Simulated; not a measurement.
**Ge2H4 (singlet): RPA-PBE over a scan of the distance Ge1–Ge2, cc-pVDZ**

How well do these functionals follow the top wave-function level for Ge2H4 (singlet) over a scan of the distance Ge1–Ge2?

Program: an electronic-structure code, Gaussian basis. Level of theory: cc-pVDZ, all electrons in the functionals, frozen cores in the correlation of double hybrids and RPA. These are calculated values, not measurements.

To be run: RPA-PBE, at 1.810 Å; 2.059 Å; 2.267 Å; 2.512 Å; 2.724 Å; 3.197 Å; 3.589 Å; 4.160 Å; 5.050 Å; 6.106 Å; 7.797 Å.

22 further runs of the same task are left out: 2 for a known fault of the program, 3 for a mislabelled method, 13 that didn't finish, 4 set aside as unsound or not needed.

## (1) The geometry

The geometry derives from a PBE0/def2-TZVP stationary point (not a proven minimum). One bond is set to the value named and the two fragments are kept rigid. No spin-orbit coupling is included. The filled d shell of Ge may be among the frozen orbitals whatever the setting's name suggests; the logs give the count.

6 atoms, charge 0, spin multiplicity 1.

Atoms are counted from 1 here; the program's logs count them from 0.

Bond lengths: Ge1–Ge2 2.267 Å, Ge1–H3 1.539 Å, Ge1–H4 1.539 Å, Ge2–H5 1.539 Å, Ge2–H6 1.539 Å. Angles: Ge2–Ge1–H3 116.8°, Ge2–Ge1–H4 116.8°, H3–Ge1–H4 109.5°, Ge1–Ge2–H5 116.8°, Ge1–Ge2–H6 116.8°, H5–Ge2–H6 109.5°.

Geometry (Å):

| atom | x (Å) | y (Å) | z (Å) |
| --- | --- | --- | --- |
| Ge1 | -0.0485 | 0.0000 | 1.1324 |
| Ge2 | 0.0485 | 0.0000 | -1.1324 |
| H3 | 0.4756 | -1.2575 | 1.8492 |
| H4 | 0.4756 | 1.2575 | 1.8492 |
| H5 | -0.4756 | -1.2575 | -1.8492 |
| H6 | -0.4756 | 1.2575 | -1.8492 |

No dispersion term is added.

The geometry shown and the zero of energy belong to the point 2.267 Å. The yardstick, RCCSDT(Q), and other wave-function levels (R restricted, U unrestricted, valence and pair active spaces) come from earlier runs.

## (2) RPA-PBE, 1.810 Å

Contents of in.yaml:

```yaml
crystal:
  periodic: [false, false, false]
  atoms:
    - {symbol: Ge, position_ang: [-0.038755, 0.000000, 0.904170]}
    - {symbol: Ge, position_ang: [0.038755, 0.000000, -0.904170]}
    - {symbol: H, position_ang: [0.485364, -1.257455, 1.620943]}
    - {symbol: H, position_ang: [0.485364, 1.257455, 1.620943]}
    - {symbol: H, position_ang: [-0.485364, -1.257455, -1.620943]}
    - {symbol: H, position_ang: [-0.485364, 1.257455, -1.620943]}
basis:
  gaussian: {orbitals: cc-pVDZ}
hamiltonian: {xc: {name: PBE}}
correlation: {method: rpa, electrons: outside_noble_gas}
```

Command:

```
dft run in.yaml --threads 1 --pin off --events-out ev --progress --plain --max-ram 2393MiB
```

Output:

```text
Functional definition: PBE
  name "PBE"
  cite "Perdew, Burke & Ernzerhof, Phys. Rev. Lett. 77, 3865 (1996) doi:10.1103/PhysRevLett.77.3865"
  parent pbe
  parameter kappa = 0.804
  parameter beta = 0.06672455060314922
  exchange = pbe_x(kappa = kappa, mu = beta*pi^2/3)
  correlation = pbe_c(beta = beta)
830 factors; integrals over basis functions are off by at most 7.4e-4 eV
mean field evaluation 1: about -113077.3033 eV, gradient 1.4e1 eV
mean field evaluation 2: about -113077.2947 eV, gradient 1.4e1 eV
mean field evaluation 4: about -113078.0958 eV, gradient 3.5e0 eV
mean field evaluation 8: about -113078.1330 eV, gradient 4.3e-3 eV
mean field evaluation 16: about -113078.1330 eV, gradient 5.8e-7 eV
mean field -113078.13297752 eV, -4155.5447398124 hartree, gradient 5.8e-7 eV, S^2 0.000000; 0 other end points of the search recorded, 0 dependent functions left out
28 core orbitals not correlated: weight in the atoms' cores, before any rotation towards them, 0.993 or more for the frozen orbitals, at most 0.004 for the correlated occupied ones
reference -113002.88593041 eV, -4152.7794618354 hartree; 6, 6 occupied and 40, 40 virtual orbitals, 830 factors
Total energy: -113013.03032574 eV, -4153.1522614877 hartree
```

It took 3.2 s on 1 thread of Arm Neoverse V1, shared host.

## (3) RPA-PBE, 2.059 Å

Contents of in.yaml:

```yaml
crystal:
  periodic: [false, false, false]
  atoms:
    - {symbol: Ge, position_ang: [-0.044086, 0.000000, 1.028556]}
    - {symbol: Ge, position_ang: [0.044086, 0.000000, -1.028556]}
    - {symbol: H, position_ang: [0.480033, -1.257455, 1.745329]}
    - {symbol: H, position_ang: [0.480033, 1.257455, 1.745329]}
    - {symbol: H, position_ang: [-0.480033, -1.257455, -1.745329]}
    - {symbol: H, position_ang: [-0.480033, 1.257455, -1.745329]}
basis:
  gaussian: {orbitals: cc-pVDZ}
magnetization: {spin_polarized: true, initial_magnetization: 0}
hamiltonian: {xc: {name: PBE}}
correlation: {method: rpa, electrons: outside_noble_gas}
```

Launched as before.

Output:

```text
Functional definition: PBE
  name "PBE"
  cite "Perdew, Burke & Ernzerhof, Phys. Rev. Lett. 77, 3865 (1996) doi:10.1103/PhysRevLett.77.3865"
  parent pbe
  parameter kappa = 0.804
  parameter beta = 0.06672455060314922
  exchange = pbe_x(kappa = kappa, mu = beta*pi^2/3)
  correlation = pbe_c(beta = beta)
826 factors; integrals over basis functions are off by at most 7.9e-4 eV
mean field evaluation 1: about -113080.0807 eV, gradient 9.6e0 eV
mean field evaluation 2: about -113080.0723 eV, gradient 9.6e0 eV
mean field evaluation 4: about -113080.7833 eV, gradient 1.1e0 eV
mean field evaluation 8: about -113080.7931 eV, gradient 3.7e-3 eV
mean field evaluation 16: about -113079.6911 eV, gradient 4.2e0 eV
mean field -113080.79312251 eV, -4155.6424983379 hartree, gradient 3.7e-7 eV, S^2 0.000000; 2 other end points of the search recorded, 0 dependent functions left out
28 core orbitals not correlated: weight in the atoms' cores, before any rotation towards them, 0.997 or more for the frozen orbitals, at most 0.002 for the correlated occupied ones
reference -113005.66590975 eV, -4152.8816241920 hartree; 6, 6 occupied and 40, 40 virtual orbitals, 826 factors
Total energy: -113016.01193014 eV, -4153.2618334285 hartree
```

It took 4.8 s on 1 thread of Arm Neoverse V1, shared host.

From the report: ⟨S²⟩ of the determinant 0.000 (pure singlet: 0.00).

## (4) RPA-PBE, 2.267 Å

Contents of in.yaml:

```yaml
crystal:
  periodic: [false, false, false]
  atoms:
    - {symbol: Ge, position_ang: [-0.048538, 0.000000, 1.132423]}
    - {symbol: Ge, position_ang: [0.048538, 0.000000, -1.132423]}
    - {symbol: H, position_ang: [0.475581, -1.257455, 1.849196]}
    - {symbol: H, position_ang: [0.475581, 1.257455, 1.849196]}
    - {symbol: H, position_ang: [-0.475581, -1.257455, -1.849196]}
    - {symbol: H, position_ang: [-0.475581, 1.257455, -1.849196]}
basis:
  gaussian: {orbitals: cc-pVDZ}
magnetization: {spin_polarized: true, initial_magnetization: 0}
hamiltonian: {xc: {name: PBE}}
correlation: {method: rpa, electrons: outside_noble_gas}
```

The command is unchanged.

Output:

```text
Functional definition: PBE
  name "PBE"
  cite "Perdew, Burke & Ernzerhof, Phys. Rev. Lett. 77, 3865 (1996) doi:10.1103/PhysRevLett.77.3865"
  parent pbe
  parameter kappa = 0.804
  parameter beta = 0.06672455060314922
  exchange = pbe_x(kappa = kappa, mu = beta*pi^2/3)
  correlation = pbe_c(beta = beta)
826 factors; integrals over basis functions are off by at most 8.6e-4 eV
mean field evaluation 1: about -113080.6174 eV, gradient 9.5e0 eV
mean field evaluation 2: about -113080.6162 eV, gradient 9.5e0 eV
mean field evaluation 4: about -113081.2881 eV, gradient 6.9e-1 eV
mean field evaluation 8: about -113081.2920 eV, gradient 6.1e-3 eV
mean field evaluation 16: about -113081.1639 eV, gradient 1.1e0 eV
mean field -113081.29195244 eV, -4155.6608299994 hartree, gradient 3.8e-6 eV, S^2 0.000000; 2 other end points of the search recorded, 0 dependent functions left out
28 core orbitals not correlated: weight in the atoms' cores, before any rotation towards them, 0.998 or more for the frozen orbitals, at most 0.001 for the correlated occupied ones
reference -113006.13817227 eV, -4152.8989795194 hartree; 6, 6 occupied and 40, 40 virtual orbitals, 826 factors
Total energy: -113016.66784389 eV, -4153.2859378142 hartree
```

It took 4.8 s on 1 thread of Arm Neoverse V1, shared host.

From the report: ⟨S²⟩ of the determinant 0.000 (pure singlet: 0.00).

## (5) RPA-PBE, 2.512 Å

Contents of in.yaml:

```yaml
crystal:
  periodic: [false, false, false]
  atoms:
    - {symbol: Ge, position_ang: [-0.053785, 0.000000, 1.254848]}
    - {symbol: Ge, position_ang: [0.053785, 0.000000, -1.254848]}
    - {symbol: H, position_ang: [0.470334, -1.257455, 1.971621]}
    - {symbol: H, position_ang: [0.470334, 1.257455, 1.971621]}
    - {symbol: H, position_ang: [-0.470334, -1.257455, -1.971621]}
    - {symbol: H, position_ang: [-0.470334, 1.257455, -1.971621]}
basis:
  gaussian: {orbitals: cc-pVDZ}
magnetization: {spin_polarized: true, initial_magnetization: 0}
hamiltonian: {xc: {name: PBE}}
correlation: {method: rpa, electrons: outside_noble_gas}
```

The command is unchanged.

Output:

```text
Functional definition: PBE
  name "PBE"
  cite "Perdew, Burke & Ernzerhof, Phys. Rev. Lett. 77, 3865 (1996) doi:10.1103/PhysRevLett.77.3865"
  parent pbe
  parameter kappa = 0.804
  parameter beta = 0.06672455060314922
  exchange = pbe_x(kappa = kappa, mu = beta*pi^2/3)
  correlation = pbe_c(beta = beta)
826 factors; integrals over basis functions are off by at most 9.2e-4 eV
mean field evaluation 1: about -113080.3731 eV, gradient 9.7e0 eV
mean field evaluation 2: about -113080.3685 eV, gradient 9.7e0 eV
mean field evaluation 4: about -113081.0436 eV, gradient 1.6e0 eV
mean field evaluation 8: about -113081.0639 eV, gradient 1.6e-2 eV
mean field evaluation 16: about -113079.2185 eV, gradient 2.3e0 eV
mean field -113081.06393287 eV, -4155.6524504350 hartree, gradient 1.9e-6 eV, S^2 0.000000; 2 other end points of the search recorded, 0 dependent functions left out
28 core orbitals not correlated: weight in the atoms' cores, before any rotation towards them, 0.998 or more for the frozen orbitals, at most 0.001 for the correlated occupied ones
reference -113005.79898995 eV, -4152.8865147988 hartree; 6, 6 occupied and 40, 40 virtual orbitals, 826 factors
Total energy: -113016.53195110 eV, -4153.2809438462 hartree
```

Wall time 5.5 s (1 thread of Arm Neoverse V1, shared host).

From the report: ⟨S²⟩ of the determinant 0.000 (pure singlet: 0.00).

From 2.267 Å: +13.1 kJ/mol.

## (6) RPA-PBE, 2.724 Å

Contents of in.yaml:

```yaml
crystal:
  periodic: [false, false, false]
  atoms:
    - {symbol: Ge, position_ang: [-0.058325, 0.000000, 1.360751]}
    - {symbol: Ge, position_ang: [0.058325, 0.000000, -1.360751]}
    - {symbol: H, position_ang: [0.465794, -1.257455, 2.077524]}
    - {symbol: H, position_ang: [0.465794, 1.257455, 2.077524]}
    - {symbol: H, position_ang: [-0.465794, -1.257455, -2.077524]}
    - {symbol: H, position_ang: [-0.465794, 1.257455, -2.077524]}
basis:
  gaussian: {orbitals: cc-pVDZ}
magnetization: {spin_polarized: true, initial_magnetization: 0}
hamiltonian: {xc: {name: PBE}}
correlation: {method: rpa, electrons: outside_noble_gas}
```

The command is unchanged.

Output:

```text
Functional definition: PBE
  name "PBE"
  cite "Perdew, Burke & Ernzerhof, Phys. Rev. Lett. 77, 3865 (1996) doi:10.1103/PhysRevLett.77.3865"
  parent pbe
  parameter kappa = 0.804
  parameter beta = 0.06672455060314922
  exchange = pbe_x(kappa = kappa, mu = beta*pi^2/3)
  correlation = pbe_c(beta = beta)
826 factors; integrals over basis functions are off by at most 9.6e-4 eV
mean field evaluation 1: about -113079.8464 eV, gradient 1.0e1 eV
mean field evaluation 2: about -113079.8436 eV, gradient 1.0e1 eV
mean field evaluation 4: about -113080.5773 eV, gradient 1.9e0 eV
mean field evaluation 8: about -113080.6092 eV, gradient 2.1e-2 eV
mean field evaluation 16: about -113079.0765 eV, gradient 2.0e0 eV
mean field evaluation 32: about -113078.3725 eV, gradient 1.0e1 eV
mean field -113080.60918010 eV, -4155.6357385789 hartree, gradient 2.8e-6 eV, S^2 0.000000; 2 other end points of the search recorded, 0 dependent functions left out
28 core orbitals not correlated: weight in the atoms' cores, before any rotation towards them, 0.998 or more for the frozen orbitals, at most 0.001 for the correlated occupied ones
reference -113005.24200101 eV, -4152.8660458329 hartree; 6, 6 occupied and 40, 40 virtual orbitals, 826 factors
Total energy: -113016.11101194 eV, -4153.2654746174 hartree
```

It took 6.5 s on 1 thread of Arm Neoverse V1, shared host.

From the report: ⟨S²⟩ of the determinant 0.000 (pure singlet: 0.00).

From 2.267 Å: +53.7 kJ/mol.

## (7) RPA-PBE, 3.197 Å

Contents of in.yaml:

```yaml
crystal:
  periodic: [false, false, false]
  atoms:
    - {symbol: Ge, position_ang: [-0.068452, 0.000000, 1.597034]}
    - {symbol: Ge, position_ang: [0.068452, 0.000000, -1.597034]}
    - {symbol: H, position_ang: [0.455667, -1.257455, 2.313807]}
    - {symbol: H, position_ang: [0.455667, 1.257455, 2.313807]}
    - {symbol: H, position_ang: [-0.455667, -1.257455, -2.313807]}
    - {symbol: H, position_ang: [-0.455667, 1.257455, -2.313807]}
basis:
  gaussian: {orbitals: cc-pVDZ}
magnetization: {spin_polarized: true, initial_magnetization: 0}
hamiltonian: {xc: {name: PBE}}
correlation: {method: rpa, electrons: outside_noble_gas}
```

The command is unchanged.

Output:

```text
Functional definition: PBE
  name "PBE"
  cite "Perdew, Burke & Ernzerhof, Phys. Rev. Lett. 77, 3865 (1996) doi:10.1103/PhysRevLett.77.3865"
  parent pbe
  parameter kappa = 0.804
  parameter beta = 0.06672455060314922
  exchange = pbe_x(kappa = kappa, mu = beta*pi^2/3)
  correlation = pbe_c(beta = beta)
826 factors; integrals over basis functions are off by at most 1.0e-3 eV
mean field evaluation 1: about -113078.6343 eV, gradient 1.1e1 eV
mean field evaluation 2: about -113078.6298 eV, gradient 1.1e1 eV
mean field evaluation 4: about -113079.5578 eV, gradient 1.9e0 eV
mean field evaluation 8: about -113079.5901 eV, gradient 5.6e-2 eV
mean field evaluation 16: about -113079.5901 eV, gradient 4.9e-6 eV
mean field evaluation 32: about -113079.5938 eV, gradient 3.0e-2 eV
mean field evaluation 64: about -113079.5377 eV, gradient 6.6e-1 eV
mean field evaluation 96: about -113079.5836 eV, gradient 3.2e-1 eV
mean field -113079.59215852 eV, -4155.5983637252 hartree, gradient 1.7e-6 eV, S^2 0.107601; 10 other end points of the search recorded, 0 dependent functions left out
28 core orbitals not correlated: weight in the atoms' cores, before any rotation towards them, 0.998 or more for the frozen orbitals, at most 0.001 for the correlated occupied ones
reference -113004.32907888 eV, -4152.8324965636 hartree; 6, 6 occupied and 40, 40 virtual orbitals, 826 factors
Total energy: -113015.10176553 eV, -4153.2283854959 hartree
```

It took 22 s on 1 thread of Arm Neoverse V1, shared host.

From the report: ⟨S²⟩ of the determinant 0.108 (pure singlet: 0.00).

From 2.267 Å: +151.1 kJ/mol.

(Continued in part 2 of 2.)
